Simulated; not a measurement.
# TiSb: stress in a strained cell

TiSb is deformed so: zz strain of +1 %. What stress and forces result, by LAPW, PAW and all-electron datasets made for the crystal?

Program: an electronic-structure code. Level of theory: DFT LDA, scalar-relativistic. These are calculated values, not measurements.

## (1) The structure to begin with

The structure is hexagonal, space group P6_3/mmc (No. 194). The conventional cell has a = 4.103 Å, b = 4.103 Å, c = 6.284 Å, α = 90.00°, β = 90.00°, γ = 120.00°. Ti (site symmetry -3m) has 6 Sb at 2.84 Å and 2 Ti at 3.14 Å in its first shell of neighbours. Sb (site symmetry -6m2) has 6 Ti at 2.84 Å in its first shell of neighbours.

Coordinates:

```cif
data_structure
_symmetry_space_group_name_H-M 'P 1'
_symmetry_Int_Tables_number 1
_cell_length_a 4.1033
_cell_length_b 4.1033
_cell_length_c 6.2836
_cell_angle_alpha 90.000
_cell_angle_beta 90.000
_cell_angle_gamma 120.000
_cell_volume 91.62
loop_
_atom_site_label
_atom_site_type_symbol
_atom_site_fract_x
_atom_site_fract_y
_atom_site_fract_z
_atom_site_occupancy
Ti1 Ti 0.00000 0.00000 0.00000 1
Ti2 Ti 0.00000 0.00000 0.50000 1
Sb1 Sb 0.33333 0.66667 0.25000 1
Sb2 Sb 0.66667 0.33333 0.75000 1
```

Atoms are numbered in the order of the input: Ti1, Ti2, Sb3, Sb4.

## (2) The deformed structure

Space group P6_3/mmc before, P6_3/mmc after.

## (3) All-electron LAPW

The input, input.yaml:

```yaml
crystal:
  lattice:
    - [4.1032991169, 0.0, 0.0]
    - [-2.0516495585, 3.5535612746, 0.0]
    - [0.0, 0.0, 6.346436]
  atoms:
    - { symbol: Ti, position: [0.0, 0.0, 0.0] }
    - { symbol: Ti, position: [0.0, 0.0, 0.5] }
    - { symbol: Sb, position: [0.3333333333, 0.6666666667, 0.25] }
    - { symbol: Sb, position: [0.6666666667, 0.3333333333, 0.75] }
kpoints:
  mp_grid: { grid: [12, 12, 7] }
  band_path:
    path:
      - [0.0, 0.0, 0.0]
      - [0.5, 0.0, 0.0]
      - [0.3333333333, 0.3333333333, 0.0]
      - [0.0, 0.0, 0.0]
      - [0.0, 0.0, 0.5]
      - [0.5, 0.0, 0.5]
      - [0.3333333333, 0.3333333333, 0.5]
      - [0.0, 0.0, 0.5]
      - [0.5, 0.0, 0.5]
    npoints: 5
scf:
  occupations: { method: fermi_dirac, width: 0.03 }
hamiltonian:
  xc: lda
  pseudopotentials: { kind: all_electron, lapw: { basis_error: 0.001 } }
output:
  forces: true
  stress: true
  eigenvalues: true
```

Launch:

```bash
dft run input.yaml --threads 1 --pin off --max-ram 4096MiB --backend cpu --events-out ev --progress --plain --runs-dir out
```

Output, cut to the lines that bear on the results:

```text
LAPW: plane waves up to 7.756 Å⁻¹, error target 1.0e-3 eV per atom; small_component_spin mean_spin; Ti in spheres of 1.394 Å, 12 of its electrons in bands, Dirac shells []; Sb in spheres of 1.457 Å, 23 of its electrons in bands, Dirac shells []
[...]
Pseudopotentials: kind: all_electron
Pseudopotential: Ti, LAPW, valence charge 12, Koelling and Harmon's equation, gaussian nucleus
Pseudopotential: Sb, LAPW, valence charge 23, Koelling and Harmon's equation, gaussian nucleus
Functional definition: SPW92
[...]
Crystal: 4 atoms, lattice volume = 92.539 Å³
Basis set: ecut = 229.2171451437266 eV, 711 PW (Γ), exchange–correlation at level 2
Bands: 42, of which v1, the nominal top of the filled ones, is band 35 counted from 1 (34 counted from 0)
Symmetry: 24 space group operations
Space group: P63/mmc (ITA 194), of the structure as read, at distance tolerance 4.5e-5 Å
k-points: 76 of 1008
[...]
SCF iter   1: F=—  HF=-398809.683672 eV  |F-HF|=—  |Δ(HF+E_count)|=         —  Δρ=2.09e-2  dr2=5.58e-1  ethr=7.91e-4  ⟨swp⟩=2.2  Hψ=21846  notcnv=0
[...]
the basis was enlarged: its passes take 171.8 KiB over the memory plan, 1 of 1 planned eigensolver slots
[...]
SCF iter  10: F=-398809.348857 eV  HF=-398809.348857 eV  |F-HF|=7.12e-8  |Δ(HF+E_count)|=   1.31e-7  Δρ=7.46e-6  dr2=7.32e-8  ethr=7.00e-10  ⟨swp⟩=2.0  Hψ=9476  notcnv=0
[...]
NSCF: frozen V_eff on 41 k-points
SCF converged after 10 iterations
Free energy (F): -398809.348857 eV
[...]
E sigma→0 (E₀):  -398809.342493 eV
Entropy (-TS):   -0.012727 eV (-3.182 meV/atom)
Fermi energy:    13.150992 eV
[...]
--- Forces (eV/Å), atoms counted from 1 ---
  atom   1  Ti    -0.00000000     0.00000000     0.00000000
  atom   2  Ti     0.00000000     0.00000000     0.00000000
  atom   3  Sb    -0.00000000     0.00000000     0.00000000
  atom   4  Sb     0.00000000    -0.00000000     0.00000000
[...]
--- Stress (GPa, compression-positive) ---
       -8.837140      -0.000000       0.000000
        0.000000      -8.837140       0.000000
        0.000000       0.000000      -9.956789
  P = ⅓ Tr σ = -9.2104 GPa (-92.104 kbar)
--- Band table (eV; the first three rows and the last of 76) ---
[...]
```

It took 65 s on 1 thread of AMD EPYC 7R32 (Zen 2), shared host; peak memory 0.73 GiB.

Result: pressure -9.21 GPa; no gap.

## (4) PAW on the default files

The input, input.yaml:

```yaml
crystal:
  lattice:
    - [4.1032991169, 0.0, 0.0]
    - [-2.0516495585, 3.5535612746, 0.0]
    - [0.0, 0.0, 6.346436]
  atoms:
    - { symbol: Ti, position: [0.0, 0.0, 0.0] }
    - { symbol: Ti, position: [0.0, 0.0, 0.5] }
    - { symbol: Sb, position: [0.3333333333, 0.6666666667, 0.25] }
    - { symbol: Sb, position: [0.6666666667, 0.3333333333, 0.75] }
kpoints:
  mp_grid: { grid: [12, 12, 7] }
scf:
  occupations: { method: fermi_dirac, width: 0.03 }
hamiltonian:
  xc: lda
  pseudopotentials: { kind: paw }
output:
  forces: true
  stress: true
  eigenvalues: true
  efg: { contact_densities: true }
  write_density: true
  write_potential: true
  elf: true
  volumetric_format: npy
```

Launch:

```bash
dft run input.yaml --threads 1 --pin off --max-ram 4096MiB --backend cpu --events-out ev --progress --plain --runs-dir out
```

Output, cut to the lines that bear on the results:

```text
Sb: output.efg is read without spin–orbit coupling, which moves field gradients at and beside such atoms by some per cent and up to a factor of two; PAW files take it under magnetization.noncollinear and magnetization.spin_orbit
[...]
Pseudopotentials: kind: paw
Pseudopotential: Ti, paw, valence charge 12, recommended cutoff 420 eV (normal)
Pseudopotential: Sb, paw, valence charge 15, recommended cutoff 420 eV (normal)
[... 1 set-up line as earlier in the session ...]
[...]
Crystal: 4 atoms, lattice volume = 92.539 Å³
Basis set: ecut = 420 eV, 1785 PW (Γ)
Bands: 33, of which v1, the nominal top of the filled ones, is band 27 counted from 1 (26 counted from 0)
[... 2 set-up lines as earlier in the session ...]
k-points: 76 of 1008
[...]
--- Stress (GPa, compression-positive) ---
       -8.851800      -0.000000       0.000000
        0.000000      -8.851800       0.000000
        0.000000       0.000000      -9.967399
  P = ⅓ Tr σ = -9.2237 GPa (-92.237 kbar)
--- PAW observables at the nuclei: V_zz in 10²¹ V/m², potentials from the cell's mean, atoms counted from 1 ---
  atom   1  Ti V_zz =    -5.293346   η = 0.0000   by run symmetry: allowed
            electrostatic potential = -2529.667666 V   contact ρ = 56415.542106 e/Å³
  atom   2  Ti V_zz =    -5.293346   η = 0.0000   by run symmetry: allowed
            electrostatic potential = -2529.667666 V   contact ρ = 56415.542106 e/Å³
  atom   3  Sb V_zz =    +3.057666   η = 0.0000   by run symmetry: allowed
            electrostatic potential = -8410.997830 V   contact ρ = 1344713.880377 e/Å³
  atom   4  Sb V_zz =    +3.057666   η = 0.0000   by run symmetry: allowed
            electrostatic potential = -8410.997830 V   contact ρ = 1344713.880377 e/Å³
--- Band table (eV; the first three rows and the last of 76) ---
[...]
```

Wall time 13 s (1 thread of AMD EPYC 7R32 (Zen 2), shared host); peak memory 0.59 GiB.

Read from it: pressure -9.22 GPa; no gap; Vzz Ti1 -5.29 (η = 0.00), Sb3 3.06 (η = 0.00) (10²¹ V/m²).

Density in a lattice plane of the grid's cell (edges 4.10 and 6.35 Å, at 0.000 of the third edge), which holds Ti.

Values in e/Å³, 12 rows by 8 columns:
```
 4.92  1.77  0.22  0.15  0.15  0.15  0.22  1.77
 0.34  0.24  0.19  0.21  0.23  0.21  0.19  0.24
 0.17  0.17  0.19  0.25  0.30  0.25  0.19  0.17
 0.34  0.24  0.19  0.21  0.23  0.21  0.19  0.24
 4.92  1.77  0.22  0.15  0.15  0.15  0.22  1.77
10.19  5.13  0.31  0.12  0.11  0.12  0.31  5.13
 4.92  1.77  0.22  0.15  0.15  0.15  0.22  1.77
 0.34  0.24  0.19  0.21  0.23  0.21  0.19  0.24
 0.17  0.17  0.19  0.25  0.30  0.25  0.19  0.17
 0.34  0.24  0.19  0.21  0.23  0.21  0.19  0.24
 4.92  1.77  0.22  0.15  0.15  0.15  0.22  1.77
10.19  5.13  0.31  0.12  0.11  0.12  0.31  5.13
```
Columns run along the first of these edges and rows up along the second, over one cell in 8 and 12 even steps from the bottom left corner. Atoms in the plane (fractional): Ti at (0.00, 0.00), Ti at (0.00, 0.50).

ELF in the same plane.

Ten even steps from ' ' (0.00) to '@' (0.62):
```
++##@@++..::==++**++==::..++@@##
@@@@**::::==**######**==::::**@@
==--::::==##%%%%%%%%%%##==::::--
----==**%%@@%%######%%@@%%**==--
++****%%@@@@%%##**##%%@@@@%%****
----==**%%@@%%######%%@@%%**==--
==--::::==##%%%%%%%%%%##==::::--
@@@@**::::==**######**==::::**@@
++##@@++..::==++**++==::..++@@##
  --@@##::..--==++==--..::##@@--
++##@@++..::==++**++==::..++@@##
@@@@**::::==**######**==::::**@@
==--::::==##%%%%%%%%%%##==::::--
----==**%%@@%%######%%@@%%**==--
++****%%@@@@%%##**##%%@@@@%%****
----==**%%@@%%######%%@@%%**==--
==--::::==##%%%%%%%%%%##==::::--
@@@@**::::==**######**==::::**@@
++##@@++..::==++**++==::..++@@##
  --@@##::..--==++==--..::##@@--
```
Columns run along the first of these edges and rows up along the second, over one cell in 16 and 20 even steps from the bottom left corner. Atoms in the plane (fractional): Ti at (0.00, 0.00), Ti at (0.00, 0.50).

Both are smooth fields of the valence electrons: close to the nuclei they are not physical.

The highest ELF values outside the cores: 0.66 beside Sb, off the lines to its neighbours, 1.4 Å from Sb; 0.59 on the Sb–Ti line, 1.3 Å from Sb.

## (5) All-electron PAW on datasets made for the crystal

input.yaml, as its differences from that of step 4:

```diff
@@ -16,3 +16,3 @@
   xc: lda
-  pseudopotentials: { kind: paw }
+  pseudopotentials: { kind: all_electron, datasets: crystal }
 output:
@@ -22,5 +22 @@
   efg: { contact_densities: true }
-  write_density: true
-  write_potential: true
-  elf: true
-  volumetric_format: npy
```

Launch:

```bash
dft run input.yaml --threads 1 --pin off --max-ram 4096MiB --backend cpu --events-out ev --progress --plain --runs-dir out
```

Output, cut to the lines that bear on the results:

```text
[...]
band count auto-derived: 39 (N_el = 54.0; filled up to band 27; 33 by the electrons, moments and atoms)
Sb: output.efg is read without spin–orbit coupling, which moves field gradients at and beside such atoms by some per cent and up to a factor of two; PAW files take it under magnetization.noncollinear and magnetization.spin_orbit
[...]
[... 1 set-up line as earlier in the session ...]
Pseudopotential: Ti, paw, valence charge 12, recommended cutoff 240 eV (normal), Koelling and Harmon's equation, gaussian nucleus
Pseudopotential: Sb, paw, valence charge 15, recommended cutoff 240 eV (normal), Koelling and Harmon's equation, gaussian nucleus
[... 1 set-up line as earlier in the session ...]
[...]
Crystal: 4 atoms, lattice volume = 92.539 Å³
Basis set: ecut = 240 eV, 761 PW (Γ)
Bands: 39, of which v1, the nominal top of the filled ones, is band 27 counted from 1 (26 counted from 0)
[...]
--- Stress (GPa, compression-positive) ---
       -8.836414       0.000000       0.000000
        0.000000      -8.836414       0.000000
        0.000000       0.000000      -9.957190
  P = ⅓ Tr σ = -9.2100 GPa (-92.100 kbar)
--- PAW observables at the nuclei: V_zz in 10²¹ V/m², potentials from the cell's mean, atoms counted from 1 ---
  atom   1  Ti V_zz =    -5.381940   η = 0.0000   by run symmetry: allowed
            electrostatic potential = -2526.655960 V   contact ρ = 56462.074343 e/Å³
  atom   2  Ti V_zz =    -5.381940   η = 0.0000   by run symmetry: allowed
            electrostatic potential = -2526.655960 V   contact ρ = 56462.074343 e/Å³
  atom   3  Sb V_zz =    +3.089272   η = 0.0000   by run symmetry: allowed
            electrostatic potential = -8406.877024 V   contact ρ = 1344566.128085 e/Å³
  atom   4  Sb V_zz =    +3.089272   η = 0.0000   by run symmetry: allowed
            electrostatic potential = -8406.877024 V   contact ρ = 1344566.128085 e/Å³
--- Band table (eV; the first three rows and the last of 76) ---
[...]
```

Wall time 32 s (1 thread of AMD EPYC 7R32 (Zen 2), shared host); peak memory 0.87 GiB.

Read from it: pressure -9.21 GPa; no gap; Vzz Ti1 -5.38 (η = 0.00), Sb3 3.09 (η = 0.00) (10²¹ V/m²).

## (6) Side by side

Stress (GPa, compression positive):

| method | xx | yy | zz | yz | xz | xy |
| --- | --- | --- | --- | --- | --- | --- |
| LAPW | -8.84 | -8.84 | -9.96 | 0.00 | 0.00 | 0.00 |
| PAW | -8.85 | -8.85 | -9.97 | 0.00 | 0.00 | 0.00 |
| crystal datasets | -8.84 | -8.84 | -9.96 | 0.00 | 0.00 | 0.00 |

```
          method  pressure (GPa)  Vzz Ti1 (10²¹ V/m²)  Vzz Sb3 (10²¹ V/m²)  SCF cycles, by the record's count
            LAPW           -9.21                    –                    –                                 10
             PAW           -9.22                -5.29                 3.06                                  7
crystal datasets           -9.21                -5.38                 3.09                                 11
```

## (7) Summary of results

| quantity | value |
| --- | --- |
| pressure | LAPW -9.21, PAW -9.22, crystal datasets -9.21 GPa |
| largest shear or deviatoric stress (LAPW) | 0.75 GPa |

What this shows: The largest part of the stress beyond the pressure is 0.75 GPa in size, in the zz component; the atoms are carried along and not relaxed. No run of the undeformed cell stands beside it, so pressure and stress hold what the given cell had before the change, as far as its symmetry allows. PAW: stress within 0.02 GPa of LAPW. Crystal datasets: stress within 0.01 GPa of LAPW. Spin-orbit coupling is left out, though the cell holds Sb; in elements this heavy it can shift bands and gaps by tenths of an eV.
